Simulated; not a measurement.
**SiGeH₂+ (doublet): correlated methods under varied settings**

What do other methods and options give for SiGeH₂+ (doublet) at this geometry, and how long do they take?

Program: an electronic-structure code, Gaussian basis. Level of theory: the settings change from run to run. These are calculated values, not measurements.

16 further runs of the same task are left out: 4 that didn't finish, 12 set aside as unsound or not needed.

## Step 1: The system

The geometry is a PBE0/def2-TZVP stationary point (not a proven minimum) of the parent state, kept for this charge and spin. No spin-orbit coupling is included. The filled d shell of Ge may be among the frozen orbitals whatever the setting's name suggests; the logs give the count.

4 atoms, charge 1, spin multiplicity 2.

Atoms are counted from 1 here; the program's logs count them from 0.

Bond lengths: Si1–Ge2 2.255 Å, Si1–H3 1.488 Å, Si1–H4 1.488 Å. Angles: Ge2–Si1–H3 124.1°, Ge2–Si1–H4 124.1°, H3–Si1–H4 111.9°.

## Step 2: NEVPT2(1,8)/6-31G*

The input, in.yaml:

```yaml
crystal:
  periodic: [false, false, false]
  atoms:
    - {symbol: Si, position_ang: [0.000000, 0.000000, 1.577849]}
    - {symbol: Ge, position_ang: [0.000000, 0.000000, -0.676984]}
    - {symbol: H, position_ang: [0.000000, 1.233043, 2.411565]}
    - {symbol: H, position_ang: [0.000000, -1.233043, 2.411565]}
basis:
  gaussian: {orbitals: "6-31G*"}
total_charge: 1
magnetization: {spin_polarized: false, initial_magnetization: 1}
correlation: {method: sc_nevpt2, electrons: outside_noble_gas, active_space: {window: {electrons: 1, orbitals: 8}}}
```

The run is started by

```console
$ dft run in.yaml --threads 1 --pin off --events-out ev --progress --plain --max-ram 2393MiB
```

Log:

```text
Functional definition: HF
  name "HF"
  cite "Fock, Z. Phys. 61, 126 (1930) doi:10.1007/BF01340294"
  parent pbe
  exchange = exact_x
  correlation = 0
539 factors; integrals over basis functions are off by at most 9.3e-4 eV
mean field evaluation 1: about -64349.4393 eV, gradient 1.1e1 eV
mean field evaluation 2: about -64349.4586 eV, gradient 1.1e1 eV
mean field evaluation 4: about -64350.4188 eV, gradient 1.6e0 eV
mean field evaluation 8: about -64350.4387 eV, gradient 1.6e-1 eV
mean field evaluation 16: about -64349.1198 eV, gradient 6.0e0 eV
mean field evaluation 32: about -64349.1198 eV, gradient 6.0e0 eV
mean field evaluation 64: about -64350.4370 eV, gradient 3.1e-1 eV
mean field -64350.43933792 eV, -2364.8350273740 hartree, gradient 2.6e-6 eV, S^2 0.750000; 7 other end points of the search recorded, 0 dependent functions left out
reference -64350.43933792 eV, -2364.8350273740 hartree; 24, 23 occupied and 34, 35 virtual orbitals, 539 factors
state -64350.43933792 eV, -2364.8350273740 hartree
state -64350.43933792 eV, -2364.8350273740 hartree; corrected -64353.64663319 eV, -2364.9528933012 hartree
WARN: 7 active orbitals are nearly empty or full. The corrections depend on them more than the energy does, and are more stable in an active space without them
Total energy: -64353.64663319 eV, -2364.9528933012 hartree
```

It took 11 s on 1 thread of Arm Neoverse V1, shared host.

From the report: 2 determinants; active occupations 1.00, 0.00, 0.00, 0.00, 0.00, 0.00, 0.00, 0.00. The report marks this result as in doubt.

## Step 3: MP2 on ROHF/cc-pVDZ

in.yaml, as its differences from that of step 2:

```diff
@@ -8,5 +8,5 @@
 basis:
-  gaussian: {orbitals: "6-31G*"}
+  gaussian: {orbitals: cc-pVDZ}
 total_charge: 1
 magnetization: {spin_polarized: false, initial_magnetization: 1}
-correlation: {method: sc_nevpt2, electrons: outside_noble_gas, active_space: {window: {electrons: 1, orbitals: 8}}}
+correlation: {method: mp2, electrons: outside_noble_gas}
```

Launched as before.

Log:

```text
Functional definition: HF
  name "HF"
  cite "Fock, Z. Phys. 61, 126 (1930) doi:10.1007/BF01340294"
  parent pbe
  exchange = exact_x
  correlation = 0
598 factors; integrals over basis functions are off by at most 1.3e-3 eV
mean field evaluation 1: about -64356.7773 eV, gradient 1.2e1 eV
mean field evaluation 2: about -64356.7803 eV, gradient 1.2e1 eV
mean field evaluation 4: about -64357.8432 eV, gradient 1.4e0 eV
mean field evaluation 8: about -64357.8670 eV, gradient 2.0e-3 eV
mean field evaluation 16: about -64356.8495 eV, gradient 1.5e-4 eV
mean field evaluation 32: about -64356.8495 eV, gradient 3.7e-2 eV
mean field -64357.86704568 eV, -2365.1079905998 hartree, gradient 5.0e-6 eV, S^2 0.750000; 7 other end points of the search recorded, 0 dependent functions left out
mean field evaluation 64: about -64357.9167 eV, gradient 3.4e-1 eV
mean field evaluation 96: about -64357.9260 eV, gradient 5.7e-2 eV
mean field evaluation 128: about -64357.3455 eV, gradient 5.4e0 eV
mean field evaluation 160: about -64357.9260 eV, gradient 2.0e-4 eV
19 core orbitals not correlated: weight in the atoms' cores, before any rotation towards them, 1.000 or more for the frozen orbitals, at most 0.000 for the correlated occupied ones
reference -64357.86704568 eV, -2365.1079905998 hartree; 5, 4 occupied and 31, 32 virtual orbitals, 598 factors
second order -3.63170171 eV of doubles, -0.03387383 eV of singles
Total energy: -64361.53262122 eV, -2365.2426980162 hartree
```

Wall time 8.5 s (1 thread of Arm Neoverse V1, shared host).

## Step 4: CCSD on ROHF/6-31G

in.yaml, as its differences from that of step 3:

```diff
@@ -8,5 +8,6 @@
 basis:
-  gaussian: {orbitals: cc-pVDZ}
+  gaussian: {orbitals: 6-31G}
 total_charge: 1
 magnetization: {spin_polarized: false, initial_magnetization: 1}
-correlation: {method: mp2, electrons: outside_noble_gas}
+correlation: {method: ccsd, electrons: all}
+output: {forces: true}
```

The command is unchanged.

Log:

```text
Functional definition: HF
  name "HF"
  cite "Fock, Z. Phys. 61, 126 (1930) doi:10.1007/BF01340294"
  parent pbe
  exchange = exact_x
  correlation = 0
454 factors; integrals over basis functions are off by at most 2.4e-4 eV
mean field evaluation 1: about -64347.1945 eV, gradient 1.0e1 eV
mean field evaluation 2: about -64347.2517 eV, gradient 1.0e1 eV
mean field evaluation 4: about -64348.0091 eV, gradient 1.3e0 eV
mean field evaluation 8: about -64348.0212 eV, gradient 1.0e-1 eV
mean field evaluation 16: about -64347.9456 eV, gradient 1.3e0 eV
mean field evaluation 32: about -64347.0845 eV, gradient 6.2e-1 eV
mean field evaluation 64: about -64347.0065 eV, gradient 2.9e-1 eV
mean field evaluation 96: about -64346.1245 eV, gradient 2.5e-1 eV
mean field evaluation 128: about -64346.1156 eV, gradient 5.6e-1 eV
mean field evaluation 160: about -64344.5329 eV, gradient 1.2e0 eV
mean field evaluation 192: about -64346.1203 eV, gradient 8.8e-3 eV
mean field evaluation 224: about -64344.5487 eV, gradient 4.0e-3 eV
mean field -64348.02153132 eV, -2364.7461746206 hartree, gradient 7.0e-6 eV, S^2 0.750000; 9 other end points of the search recorded, 0 dependent functions left out
mean field evaluation 256: about -64347.3818 eV, gradient 3.6e0 eV
mean field evaluation 288: about -64347.0322 eV, gradient 4.0e-3 eV
determinant -64348.02153132 eV, -2364.7461746206 hartree, with singles and doubles -64356.11322667 eV, -2365.0435389397 hartree
determinant -64347.00796077 eV, -2364.7089265898 hartree, with singles and doubles -64354.79458383 eV, -2364.9950797093 hartree
determinant -64346.12029511 eV, -2364.6763054783 hartree, with singles and doubles -64354.69980145 eV, -2364.9915965211 hartree
determinant -64344.54874571 eV, -2364.6185521031 hartree, with singles and doubles -64352.90815494 eV, -2364.9257547263 hartree
reference -64348.02153132 eV, -2364.7461746206 hartree; 24, 23 occupied and 22, 23 virtual orbitals, 454 factors
second order -7.90778309 eV of doubles, -0.01197080 eV of singles
cycle   1  -8.08981125 eV  change    1.9e-3 eV  update   8.3e-4
cycle   2  -8.09033487 eV  change   -5.2e-4 eV  update   5.2e-4
cycle   3  -8.08996649 eV  change    3.7e-4 eV  update   2.6e-4
cycle   4  -8.08985100 eV  change    1.2e-4 eV  update   8.5e-5
cycle   5  -8.09005021 eV  change   -2.0e-4 eV  update   2.2e-5
cycle   6  -8.09006593 eV  change   -1.6e-5 eV  update   6.6e-6
cycle   7  -8.09006055 eV  change    5.4e-6 eV  update   1.6e-6
cycle   8  -8.09006128 eV  change   -7.3e-7 eV  update   6.1e-7
the calculation of the forces begins
Total energy: -64356.11159260 eV, -2365.0434788889 hartree
Atom 0 at     0.000000     0.000000     1.577849 Å, force     0.000000     0.000000     2.564688 eV/Å
Atom 1 at     0.000000     0.000000    -0.676984 Å, force    -0.000000     0.000000    -2.820135 eV/Å
Atom 2 at     0.000000     1.233043     2.411565 Å, force     0.000000     0.408689     0.127724 eV/Å
Atom 3 at     0.000000    -1.233043     2.411565 Å, force    -0.000000    -0.408689     0.127724 eV/Å
Dipole moment:     0.000000    -0.000000     0.277622 e Å
```

Run time: 30 s. Hardware: 1 thread of Arm Neoverse V1, shared host; peak memory 0.28 GiB.

From the report: correlation -8.0901 eV; T1 0.009; largest double amplitude 0.07.

## Step 5: All runs side by side

Where basis and cores are those of an earlier UCCSDT(Q)/cc-pVDZ run (-64362.7292 eV), and the state is the same kind, the miss against it is given. † marks a result that the program doubts.

```tsv
level	correlated	functions	energy (eV)	from UCCSDT(Q) (meV)	time
NEVPT2(1,8)/6-31G* †	outside noble gas	58	-64353.6466		11 s
MP2 on ROHF/cc-pVDZ	outside noble gas	55	-64361.5326	1196.6	8.5 s
CCSD on ROHF/6-31G	all	46	-64356.1116		30 s
```

## Step 6: Summary of results

```
quantity                       value
    runs                           3
quickest  MP2 on ROHF/cc-pVDZ, 8.5 s
 slowest    CCSD on ROHF/6-31G, 30 s
```

What this shows: Total energies in different bases, with other cores or another treatment of relativity can't be set against each other. CCSD on ROHF/6-31G took 3 times as long as MP2 on ROHF/cc-pVDZ; the jobs differ in more than the method.
